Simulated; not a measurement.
# V2P: a listed cell, distorted in several ways

How do energy, forces, pressure and gap of V2P change under distortions that keep the symmetry, other functionals? Each case is one self-consistent run.

Computed with an electronic-structure code (DFT PBEsol, scalar-relativistic, plane waves, PAW, unless a step's input says otherwise).

1 further run of the same task is left out (set aside as unsound or not needed).

## Step 1: The structure to begin with

It takes space group Pnma (No. 62, orthorhombic). Conventional cell: a = 6.143 Å, b = 3.262 Å, c = 7.530 Å, α = 90.00°, β = 90.00°, γ = 90.00°. V (site symmetry m) has 5 P at 2.44 to 2.66 Å and 2 V at 2.68 Å as nearest neighbours. Around V (site symmetry m) lie 4 P at 2.32 to 2.46 Å and 2 V at 2.52 Å. P (site symmetry m) is surrounded by 9 V at 2.32 to 2.66 Å.

As a file:

```xyz
12
Lattice="6.1427 0.0000 0.0000 0.0000 3.2623 0.0000 0.0000 0.0000 7.5302" Properties=species:S:1:pos:R:3 pbc="T T T"
V     3.3262    2.4468    6.2763
V     2.8165    0.8156    1.2539
V     0.2549    2.4468    5.0190
V     5.8878    0.8156    2.5112
V     5.2870    0.8156    7.0913
V     0.8557    2.4468    0.4389
V     2.2156    0.8156    4.2040
V     3.9271    2.4468    3.3262
P     1.5257    0.8156    6.4570
P     4.6170    2.4468    1.0732
P     4.5970    0.8156    4.8383
P     1.5457    2.4468    2.6919
```

The structure comes from the Materials Project (structure only).

## Step 2: Another functional, on a distorted cell: LDA

Against the listed cell: strain xx, yy, zz, yz, xz, xy = +2.4, +2.4, +2.4, +0.0, +0.0, +0.0 %.

File input.yaml:

```yaml
crystal:
  lattice:
    - [6.2925768604, 0.0, 0.0]
    - [0.0, 3.3419401331, 0.0]
    - [0.0, 0.0, 7.7139451879]
  atoms:
    - { symbol: V, position: [0.54149032, 0.75, 0.83347955] }
    - { symbol: V, position: [0.45850968, 0.25, 0.16652045] }
    - { symbol: V, position: [0.04149032, 0.75, 0.66652045] }
    - { symbol: V, position: [0.95850968, 0.25, 0.33347955] }
    - { symbol: V, position: [0.86069303, 0.25, 0.94171573] }
    - { symbol: V, position: [0.13930697, 0.75, 0.05828427] }
    - { symbol: V, position: [0.36069303, 0.25, 0.55828427] }
    - { symbol: V, position: [0.63930697, 0.75, 0.44171573] }
    - { symbol: P, position: [0.24837073, 0.25, 0.85748209] }
    - { symbol: P, position: [0.75162927, 0.75, 0.14251791] }
    - { symbol: P, position: [0.74837073, 0.25, 0.64251791] }
    - { symbol: P, position: [0.25162927, 0.75, 0.35748209] }
basis:
  ecutwfc: 420
kpoints:
  mp_grid: { grid: [6, 12, 6] }
hamiltonian:
  xc: lda
scf:
  occupations: { method: gaussian, width: 0.1 }
output:
  forces: true
  stress: true
  eigenvalues: true
  write_density: true
  write_potential: true
  elf: true
  volumetric_format: npy
```

Run with:

```bash
> dft run input.yaml --threads 2 --pin off --max-ram 2662MiB --backend cpu --events-out ev --progress --plain --runs-dir out
```

What it wrote, cut to the lines that bear on the results:

```text
Warning: RAYON_NUM_THREADS=2 ignored (pool sized by the plan → 2); use --threads N
[...]
Pseudopotentials: kind: paw
Pseudopotential: V, paw, valence charge 13, recommended cutoff 420 eV (normal), V.paw
Pseudopotential: P, paw, valence charge 5, recommended cutoff 420 eV (normal), P.paw
Functional definition: SPW92
[...]
Crystal: 12 atoms, lattice volume = 162.220 Å³
Basis set: ecut = 420 eV, 3163 PW (Γ)
Bands: 75, of which v1, the nominal top of the filled ones, is band 62 counted from 1 (61 counted from 0)
Symmetry: 8 space group operations
Space group: Pnma (ITA 62), of the structure as read, at distance tolerance 5.5e-5 Å
k-points: 112 of 432
[...]
SCF iter   1: F=—  HF=-25796.815742 eV  |F-HF|=—  |Δ(HF+E_count)|=         —  Δρ=1.02e-2  dr2=1.85e-1  ethr=1.77e-3  ⟨swp⟩=6.0  Hψ=28812  notcnv=0
[...]
SCF iter   8: F=-25796.793154 eV  HF=-25796.793154 eV  |F-HF|=7.64e-9  |Δ(HF+E_count)|=   4.78e-8  Δρ=2.70e-6  dr2=1.31e-8  ethr=8.06e-11  ⟨swp⟩=14.2  Hψ=51084  notcnv=0
[...]
SCF converged after 8 iterations
Free energy (F): -25796.793154 eV
[...]
E sigma→0 (E₀):  -25796.768853 eV
Entropy (-TS):   -0.048603 eV (-4.050 meV/atom)
Fermi energy:    15.239156 eV
[...]
--- Forces (eV/Å), atoms counted from 1 ---
  atom   1  V     -0.04593488     0.00000000    -0.08134644
  atom   2  V      0.04593488     0.00000000     0.08134644
  atom   3  V     -0.04593488     0.00000000     0.08134644
  atom   4  V      0.04593488     0.00000000    -0.08134644
  atom   5  V      0.07293882     0.00000000     0.14774146
  atom   6  V     -0.07293882    -0.00000000    -0.14774146
  atom   7  V      0.07293882    -0.00000000    -0.14774146
  atom   8  V     -0.07293882     0.00000000     0.14774146
[...]
--- Stress (GPa, compression-positive) ---
      -21.187377       0.000000       0.000000
        0.000000     -21.681211       0.000000
        0.000000       0.000000     -22.006154
  P = ⅓ Tr σ = -21.6249 GPa (-216.249 kbar)
--- Band table (eV; the first three rows and the last of 112) ---
[...]
```

It took 25 s on 2 threads of an x86-64 CPU, shared host; peak memory 1.2 GiB.

Density in a lattice plane of the grid's cell (edges 6.29 and 7.71 Å, at 0.250 of the third edge), which holds V and P.

Ten even steps from ' ' (0.06 e/Å³) to '@' (15.30 e/Å³):
```
                              ..++@@##::
                                --**++..
                                  ..    
                                        
                                        
                                        
              ....                      
            --**++..                    
          ..++@@##::                    
            ::==--..                    
                                        
::                                  ..--
##::                              ..++@@
**..                              ..==##
..              ......              ....
              ..==##++..                
              ..++@@##::                
                ..--::                  
                                        
                                ::==--..
```
Columns run along the first of these edges and rows up along the second, over one cell in 20 and 20 even steps from the bottom left corner. Atoms in the plane (fractional): V at (0.46, 0.17), V at (0.96, 0.33), V at (0.86, 0.94), V at (0.36, 0.56), P at (0.25, 0.86), P at (0.75, 0.64).

ELF in the same plane.

Ten even steps from ' ' (0.01) to '@' (0.78):
```
..--%%@@@@%%@@@@##++--====::..++@@%%@@##
..==@@@@--  --%%%%**======--..==%%@@@@**
..++@@**      ##@@**----====--..--++++::
::++%%%%++--**@@@@**----++**##**--::::::
--==**%%@@@@@@%%##==--==**@@@@@@@@%%##==
----++**##++--::::::::++%%%%++--**@@@@**
----====--..--++++::..++@@##    ..##@@**
======--..==%%@@@@**..==@@@@--  --%%%%**
--====::..++@@@@@@##..--##@@@@%%@@@@##==
::--==--..::##@@%%++..--**##%%%%##++--..
::..::==::..::--::..::==++++++++--....::
%%==..::----::..::--++++++======::::**%%
@@##::..::--------====++++++==--..++@@@@
@@##....::::::..........::----::..++@@@@
++::..::::::....++**++::..::::::....++**
....::----::..++@@@@@@##....::::::......
==++++++==--..++@@@@@@##::..::--------==
++++++======::::##%%%%==..::----::..::--
::==++==++++--......::..::==--..::::::..
..--**##%%%%%%++::....--==--..::%%@@%%++
```
Columns run along the first of these edges and rows up along the second, over one cell in 20 and 20 even steps from the bottom left corner. Atoms in the plane (fractional): V at (0.46, 0.17), V at (0.96, 0.33), V at (0.86, 0.94), V at (0.36, 0.56), P at (0.25, 0.86), P at (0.75, 0.64).

Both are smooth fields of the valence electrons: close to the nuclei they are not physical.

The highest ELF values outside the cores: 0.80 in the shell around P, 0.9 Å from P; 0.80 on the P–V line, 0.8 Å from P; 0.48 between the atoms, 1.7 Å from V.

## Step 3: Variant: chi_scale 0.3, dr2_threshold 1.0e-09

input.yaml, as its differences from that of step 2:

```diff
@@ -26,9 +26,7 @@
   occupations: { method: gaussian, width: 0.1 }
+  initial_density: { chi_scale: 0.3 }
+  convergence: { dr2_threshold: 1.0e-09 }
 output:
   forces: true
+  eigenvalues: true
   stress: true
-  eigenvalues: true
-  write_density: true
-  write_potential: true
-  elf: true
-  volumetric_format: npy
```

Run with:

```bash
> dft run input.yaml --threads 2 --pin off --max-ram 2662MiB --backend cpu --events-out ev --progress --plain --runs-dir out
```

What it wrote, cut to the lines that bear on the results:

```text
Warning: RAYON_NUM_THREADS=2 ignored (pool sized by the plan → 2); use --threads N
[...]
[... 4 set-up lines as earlier in the session ...]
[...]
Crystal: 12 atoms, lattice volume = 162.220 Å³
Basis set: ecut = 420 eV, 3163 PW (Γ)
Bands: 75, of which v1, the nominal top of the filled ones, is band 62 counted from 1 (61 counted from 0)
[... 2 set-up lines as earlier in the session ...]
k-points: 112 of 432
[...]
SCF iter   1: F=—  HF=-25800.620677 eV  |F-HF|=—  |Δ(HF+E_count)|=         —  Δρ=9.58e-2  dr2=3.10e1  ethr=3.10e-3  ⟨swp⟩=5.3  Hψ=27158  notcnv=0
[...]
SCF iter  11: F=-25796.793154 eV  HF=-25796.793154 eV  |F-HF|=1.42e-10  |Δ(HF+E_count)|=   1.40e-9  Δρ=3.74e-7  dr2=2.28e-10  ethr=1.00e-12  ⟨swp⟩=10.8  Hψ=35029  notcnv=0
[...]
SCF converged after 11 iterations
Free energy (F): -25796.793154 eV
[...]
E sigma→0 (E₀):  -25796.768853 eV
Entropy (-TS):   -0.048603 eV (-4.050 meV/atom)
Fermi energy:    15.239158 eV
[...]
--- Forces (eV/Å), atoms counted from 1 ---
  atom   1  V     -0.04593836     0.00000000    -0.08131071
  atom   2  V      0.04593836     0.00000000     0.08131071
  atom   3  V     -0.04593836     0.00000000     0.08131071
  atom   4  V      0.04593836    -0.00000000    -0.08131071
  atom   5  V      0.07293091    -0.00000000     0.14775671
  atom   6  V     -0.07293091     0.00000000    -0.14775671
  atom   7  V      0.07293091     0.00000000    -0.14775671
  atom   8  V     -0.07293091    -0.00000000     0.14775671
[...]
--- Stress (GPa, compression-positive) ---
      -21.187394       0.000000       0.000000
        0.000000     -21.681218       0.000000
        0.000000       0.000000     -22.006191
  P = ⅓ Tr σ = -21.6249 GPa (-216.249 kbar)
--- Band table (eV; the first three rows and the last of 112) ---
[...]
```

It took 27 s on 2 threads of an x86-64 CPU, shared host; peak memory 1.2 GiB.

```tsv
run	ending	energy change	pressure (GPa)	gap (eV)	force (eV/Å)	cycles	time
step 2	converged	0	-21.6	0.00	0.16	8	25 s
variant	converged	0.0 meV/atom	-21.6	0.00	0.16	11	27 s
```

Same state: the changed start and convergence setting leaves the energy within 0.5 meV/atom.

## Step 4: A change within the space group

The change: strain xx, yy, zz, yz, xz, xy = +3.2, +5.8, -1.5, +0.0, +0.0, +0.0 %; atoms moved by 0.25 Å root mean square, at most 0.39 Å.

File input.yaml:

```yaml
crystal:
  lattice:
    - [6.3404284553, 0.0, 0.0]
    - [0.0, 3.449923556, 0.0]
    - [0.0, 0.0, 7.4161254571]
  atoms:
    - { symbol: V, position: [0.5066298345, 0.75, 0.7902652756] }
    - { symbol: V, position: [0.4933701655, 0.25, 0.2097347244] }
    - { symbol: V, position: [0.0066298345, 0.75, 0.7097347244] }
    - { symbol: V, position: [0.9933701655, 0.25, 0.2902652756] }
    - { symbol: V, position: [0.8343255142, 0.25, 0.9416981594] }
    - { symbol: V, position: [0.1656744858, 0.75, 0.0583018406] }
    - { symbol: V, position: [0.3343255142, 0.25, 0.5583018406] }
    - { symbol: V, position: [0.6656744858, 0.75, 0.4416981594] }
    - { symbol: P, position: [0.2639172475, 0.25, 0.8601334763] }
    - { symbol: P, position: [0.7360827525, 0.75, 0.1398665237] }
    - { symbol: P, position: [0.7639172475, 0.25, 0.6398665237] }
    - { symbol: P, position: [0.2360827525, 0.75, 0.3601334763] }
basis:
  ecutwfc: 420
kpoints:
  mp_grid: { grid: [6, 12, 6] }
hamiltonian:
  xc: pbesol
scf:
  occupations: { method: gaussian, width: 0.1 }
output:
  forces: true
  stress: true
  eigenvalues: true
  write_density: true
  write_potential: true
  elf: true
  volumetric_format: npy
```

Run with:

```bash
> dft run input.yaml --threads 2 --pin off --max-ram 2662MiB --backend cpu --events-out ev --progress --plain --runs-dir out
```

What it wrote, cut to the lines that bear on the results:

```text
Warning: RAYON_NUM_THREADS=2 ignored (pool sized by the plan → 2); use --threads N
[...]
[... 3 set-up lines as earlier in the session ...]
Functional definition: PBEsol
[...]
Crystal: 12 atoms, lattice volume = 162.220 Å³
Basis set: ecut = 420 eV, 3167 PW (Γ), exchange–correlation on 90×48×100 points (8 copies of the dense FFT grid, shifted against one another)
Bands: 75, of which v1, the nominal top of the filled ones, is band 62 counted from 1 (61 counted from 0)
[... 2 set-up lines as earlier in the session ...]
k-points: 112 of 432
[...]
SCF iter   1: F=—  HF=-26049.565996 eV  |F-HF|=—  |Δ(HF+E_count)|=         —  Δρ=1.20e-2  dr2=2.83e-1  ethr=1.77e-3  ⟨swp⟩=6.7  Hψ=30571  notcnv=0
[...]
SCF converged after 7 iterations
Free energy (F): -26049.525740 eV
[...]
E sigma→0 (E₀):  -26049.494179 eV
Entropy (-TS):   -0.063124 eV (-5.260 meV/atom)
Fermi energy:    15.313550 eV
[...]
--- Forces (eV/Å), atoms counted from 1 ---
  atom   1  V      1.30891280     0.00000000     0.83993831
  atom   2  V     -1.30891280    -0.00000000    -0.83993831
  atom   3  V      1.30891280     0.00000000    -0.83993831
  atom   4  V     -1.30891280     0.00000000     0.83993831
  atom   5  V      1.45381948    -0.00000000     0.47237038
  atom   6  V     -1.45381948    -0.00000000    -0.47237038
  atom   7  V      1.45381948     0.00000000    -0.47237038
  atom   8  V     -1.45381948    -0.00000000     0.47237038
[...]
--- Stress (GPa, compression-positive) ---
      -18.155291      -0.000000       0.000000
       -0.000000     -12.919667       0.000000
        0.000000       0.000000       3.119656
  P = ⅓ Tr σ = -9.3184 GPa (-93.184 kbar)
--- Band table (eV; the first three rows and the last of 112) ---
[...]
```

It took 25 s on 2 threads of an x86-64 CPU, shared host; peak memory 1.2 GiB.

Density in a lattice plane of the grid's cell (edges 6.34 and 7.42 Å, at 0.250 of the third edge), which holds V and P.

Values in e/Å³, 12 rows by 10 columns:
```
 0.27  0.38  0.65  0.53  0.44  0.15  0.14  0.75 11.22  6.66
 0.22  0.40  0.47  0.32  0.58  0.19  0.17  0.33  1.06  0.65
 0.20  0.26  0.58  0.71  0.42  0.20  0.26  0.58  0.71  0.42
 0.19  0.17  0.33  1.06  0.65  0.22  0.40  0.47  0.32  0.58
 0.15  0.14  0.75 11.22  6.66  0.27  0.38  0.65  0.53  0.44
 0.12  0.15  0.47  5.88  3.51  0.25  0.23  0.38  0.40  0.21
 0.46  0.28  0.25  0.33  0.32  0.23  0.19  0.18  0.18  0.23
10.49  1.52  0.23  0.21  0.34  0.63  0.28  0.18  0.20  2.33
10.94  1.57  0.19  0.19  2.52 10.94  1.57  0.19  0.19  2.52
 0.63  0.28  0.18  0.20  2.33 10.49  1.52  0.23  0.21  0.34
 0.23  0.19  0.18  0.18  0.23  0.46  0.28  0.25  0.33  0.32
 0.25  0.23  0.38  0.40  0.21  0.12  0.15  0.47  5.88  3.51
```
Columns run along the first of these edges and rows up along the second, over one cell in 10 and 12 even steps from the bottom left corner. Atoms in the plane (fractional): V at (0.49, 0.21), V at (0.99, 0.29), V at (0.83, 0.94), V at (0.33, 0.56), P at (0.26, 0.86), P at (0.76, 0.64).

ELF in the same plane.

Ten even steps from '0' (0.00) to '9' (0.77):
```
03799899853331289995
04894016864331279993
25882005974343235531
35796359974356654323
44689999864468999986
43566543233579635997
43432355312588200597
43312799930489401686
33312899950379989985
23321699831357899853
01342123224555565410
33234222345555553112
98413333222234552158
99612321356422442279
99512311799951231179
64224422799961232135
22345521589841333322
55555531123323422234
45555654100134212322
13578998532332169983
```
Columns run along the first of these edges and rows up along the second, over one cell in 20 and 20 even steps from the bottom left corner. Atoms in the plane (fractional): V at (0.49, 0.21), V at (0.99, 0.29), V at (0.83, 0.94), V at (0.33, 0.56), P at (0.26, 0.86), P at (0.76, 0.64).

Both are smooth fields of the valence electrons: close to the nuclei they are not physical.

Outside the cores ELF peaks at 0.83 beside P, off the lines to its neighbours, 0.9 Å from P; 0.79 on the P–V line, 0.9 Å from P; 0.77 in the shell around P, 0.8 Å from P.

## Step 5: Changed: mp_grid.grid [2, 4, 2]

input.yaml, as its differences from that of step 4:

```diff
@@ -21,3 +21,3 @@
 kpoints:
-  mp_grid: { grid: [6, 12, 6] }
+  mp_grid: { grid: [2, 4, 2] }
 hamiltonian:
@@ -28,7 +28,3 @@
   forces: true
+  eigenvalues: true
   stress: true
-  eigenvalues: true
-  write_density: true
-  write_potential: true
-  elf: true
-  volumetric_format: npy
```

Run with:

```bash
> dft run input.yaml --threads 2 --pin off --max-ram 2662MiB --backend cpu --events-out ev --progress --plain --runs-dir out
```

What it wrote, cut to the lines that bear on the results:

```text
Warning: RAYON_NUM_THREADS=2 ignored (pool sized by the plan → 2); use --threads N
[...]
[... 4 set-up lines as earlier in the session ...]
[...]
Crystal: 12 atoms, lattice volume = 162.220 Å³
Basis set: ecut = 420 eV, 3167 PW (Γ), exchange–correlation on 90×48×100 points (8 copies of the dense FFT grid, shifted against one another)
Bands: 75, of which v1, the nominal top of the filled ones, is band 62 counted from 1 (61 counted from 0)
[... 2 set-up lines as earlier in the session ...]
k-points: 12 of 16
[...]
SCF iter   1: F=—  HF=-26049.518752 eV  |F-HF|=—  |Δ(HF+E_count)|=         —  Δρ=1.17e-2  dr2=2.58e-1  ethr=1.77e-3  ⟨swp⟩=6.3  Hψ=3253  notcnv=0
[...]
SCF converged after 8 iterations
Free energy (F): -26049.478216 eV
[...]
E sigma→0 (E₀):  -26049.449995 eV
Entropy (-TS):   -0.056443 eV (-4.704 meV/atom)
Fermi energy:    15.305563 eV
[...]
--- Forces (eV/Å), atoms counted from 1 ---
  atom   1  V      1.22721766     0.00000000     0.82815411
  atom   2  V     -1.22721766    -0.00000000    -0.82815411
  atom   3  V      1.22721766     0.00000000    -0.82815411
  atom   4  V     -1.22721766    -0.00000000     0.82815411
  atom   5  V      1.37754305    -0.00000000     0.47547964
  atom   6  V     -1.37754305     0.00000000    -0.47547964
  atom   7  V      1.37754305     0.00000000    -0.47547964
  atom   8  V     -1.37754305    -0.00000000     0.47547964
[...]
--- Stress (GPa, compression-positive) ---
      -17.767472       0.000000       0.000000
        0.000000     -13.295529       0.000000
        0.000000       0.000000       3.564203
  P = ⅓ Tr σ = -9.1663 GPa (-91.663 kbar)
--- Band table (eV; the first three rows and the last of 12) ---
[...]
```

Run time: 2.5 s. Hardware: 2 threads of an x86-64 CPU, shared host; peak memory 0.57 GiB.

```tsv
run	ending	energy change	pressure (GPa)	gap (eV)	force (eV/Å)	cycles	time
step 4	converged	0	-9.3	0.00	1.78	7	25 s
variant	converged	+4.0 meV/atom	-9.2	0.00	1.77	8	2.5 s
```

Changing the k-point mesh moves the energy by +4.0 meV/atom. The energy is not variational in the mesh, so the sign tells nothing. The variant is not converged in its settings.

## Step 6: All points side by side

| step | case | energy (meV/atom) | pressure (GPa) | largest force (eV/Å) | gap on the mesh (eV) |
| --- | --- | --- | --- | --- | --- |
|  | listed cell, run earlier | 0 | -4.5 | 0.05 | 0.00 |
| 2 | another functional, on a distorted cell: LDA | n/a | -21.6 | 0.16 | 0.00 |
| 4 | a change within the space group | +286.4 | -9.3 | 1.78 | 0.00 |

Energies are counted from the listed cell, with the smearing taken to zero. Other atoms or functionals have another zero of energy (n/a). A gap of 0.00 means none on the mesh at this level.

What this shows: At the listed geometry the pressure is -4.5 GPa and the largest force 0.05 eV/Å: not this functional's equilibrium. No comparable point lies below the listed cell.
